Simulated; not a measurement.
# H₂OSSn: reading failed and doubtful runs

Aim: try 3 inputs for H₂OSSn as typed, read how each ends, and find what has to change.

Method: the settings change from run to run; program: unnamed code, Gaussian basis.

### Step 1. The molecule

An earlier PBE0-D4 in a triple-zeta def2 set relaxation fixed the geometry. Sn takes a core potential in def2 sets; no spin-orbit term is included.

SMILES `[OH][Sn][SH]`, 5 atoms, charge 0, spin multiplicity 1.

Atoms are counted from 1 here; the program's logs count them from 0.

Bond lengths: O1–Sn2 1.976 Å, O1–H4 0.960 Å, Sn2–S3 2.454 Å, S3–H5 1.343 Å. Angles: Sn2–O1–H4 118.2°, O1–Sn2–S3 99.3°, Sn2–S3–H5 95.9°.

### Step 2. Input 1

in.yaml reads:

```yaml
crystal:
  periodic: [false, false, false]
  atoms:
    - {symbol: O, position_ang: [-1.124622, -1.024516, -0.104646]}
    - {symbol: Sn, position_ang: [-1.181951, 0.830954, -0.722647]}
    - {symbol: S, position_ang: [1.169394, 1.466296, -0.266662]}
    - {symbol: H, position_ang: [-0.525984, -1.400324, 0.481388]}
    - {symbol: H, position_ang: [1.509028, 0.159296, 0.410321]}
basis:
  gaussian: {orbitals: def2-mTZVPP, fitting: {mean_field: cc-pVTZ-jkfit}}
magnetization: {spin_polarized: true, initial_magnetization: 8}
hamiltonian: {xc: {name: LC-wPBE}, pseudopotentials: {relativity: scalar}}
output: {forces: true}
```

The run is started by

```sh
dft run in.yaml --threads 4 --pin off --events-out ev --progress --plain --max-ram 10444MiB
```

The log of the run:

```text
Functional definition: LC-wPBE
  name "LC-wPBE"
  cite "Vydrov & Scuseria, J. Chem. Phys. 125, 234109 (2006) doi:10.1063/1.2409292"
  cite "Heyd & Scuseria, J. Chem. Phys. 120, 7274 (2004) doi:10.1063/1.1668634"
  cite "Ernzerhof & Perdew, J. Chem. Phys. 109, 3313 (1998) doi:10.1063/1.476928"
  cite "Perdew, Burke & Ernzerhof, Phys. Rev. Lett. 77, 3865 (1996) doi:10.1103/PhysRevLett.77.3865"
  parent pbe
  parameter omega = 0.4/bohr
  exchange = pbe_x_sr(omega) + exact_x_lr(omega)
  correlation = pbe_c
Error: <dir> the basis set cc-pVTZ-JKFIT has no functions for Sn
```

Wall time 0.1 s (4 threads of Arm Neoverse V1, shared host).

What is wrong: The program refused the input. The fitting set named has no entry for an element of this molecule. Cure: leave the fitting key out, or name a set that covers all elements and suits the basis. The input also asks for charge 0 and multiplicity 9, not those of the species named; set them back first. Its coordinates are also moved off the relaxed structure.

### Step 3. Input 2

in.yaml reads:

```yaml
crystal:
  periodic: [true, true, true]
  atoms:
    - {symbol: O, position_ang: [-1.169246, -1.043056, -0.055282]}
    - {symbol: Sn, position_ang: [-1.099722, 0.819154, -0.712792]}
    - {symbol: S, position_ang: [1.207502, 1.376269, -0.087647]}
    - {symbol: H, position_ang: [-0.383856, -1.406903, 0.360436]}
    - {symbol: H, position_ang: [1.495323, 0.180934, 0.453885]}
basis:
  gaussian: {orbitals: def2-mTZVP}
total_charge: 1
magnetization: {spin_polarized: true, initial_magnetization: 1}
hamiltonian: {xc: {name: BLYP}, dispersion: d3bj}
```

Same command.

The log of the run:

```text
Error: YAML parse error: error: line 2 column 3: crystal: missing field `lattice` (a structure is typed as `lattice` and `atoms`, a molecule's as `atoms` in Å alone, or read from a run's directory, `checkpoint`)
 --> <input>:2:3
  |
1 | crystal:
2 |   periodic: [true, true, true]
  |   ^ crystal: missing field `lattice` (a structure is typed as `lattice` and `atoms`, a molecule's as `atoms` in Å alone, or read from a run's directory, `checkpoint`)
3 |   atoms:
4 |     - {symbol: O, position_ang: [-1.169246, -1.043056, -0.055282]}
  |
```

Run time: 0.05 s. Hardware: 4 threads of Arm Neoverse V1, shared host.

What is wrong: Refused before any calculation. The molecule is marked periodic without a cell. It also asks for charge 1 and multiplicity 2, another species or state than the molecule above. To mend it, set periodic to false, or give a lattice, and set charge and spin to those of the species named.

### Step 4. Input 3

in.yaml reads:

```yaml
crystal:
  periodic: [false, false, false]
  atoms:
    - {symbol: O, position_ang: [-1.169246, -1.043056, -0.055282]}
    - {symbol: D, position_ang: [-1.099722, 0.819154, -0.712792]}
    - {symbol: S, position_ang: [1.207502, 1.376269, -0.087647]}
    - {symbol: H, position_ang: [-0.383856, -1.406903, 0.360436]}
    - {symbol: H, position_ang: [1.495323, 0.180934, 0.453885]}
basis:
  gaussian: {orbitals: def2-SVPD}
hamiltonian: {xc: {name: wB97}}
output: {forces: true}
```

Launched as before.

The log of the run:

```text
Error: YAML parse error: error: line 5 column 16: `D` is not an element symbol (H … Og, case-exact)
 --> <input>:5:16
  |
3 |   atoms:
4 |     - {symbol: O, position_ang: [-1.169246, -1.043056, -0.055282]}
5 |     - {symbol: D, position_ang: [-1.099722, 0.819154, -0.712792]}
  |                ^ `D` is not an element symbol (H … Og, case-exact)
6 |     - {symbol: S, position_ang: [1.207502, 1.376269, -0.087647]}
7 |     - {symbol: H, position_ang: [-0.383856, -1.406903, 0.360436]}
  |
```

Wall time 0.05 s (4 threads of Arm Neoverse V1, shared host).

Diagnosis: Refused before any calculation. An element symbol is wrong. Fix: correct the symbol.

### Step 5. Summary

| input | level | ended | cause | time |
| --- | --- | --- | --- | --- |
| 1 | LC-wPBE/def2-mTZVPP | refused | the fitting set named has no entry for an element of this molecule | 0.1 s |
| 2 | BLYP/def2-mTZVP | refused | the molecule is marked periodic without a cell | 0.05 s |
| 3 | wB97/def2-SVPD | refused | an element symbol is wrong | 0.05 s |

In words: 3 refused. A refusal costs next to no computing time.
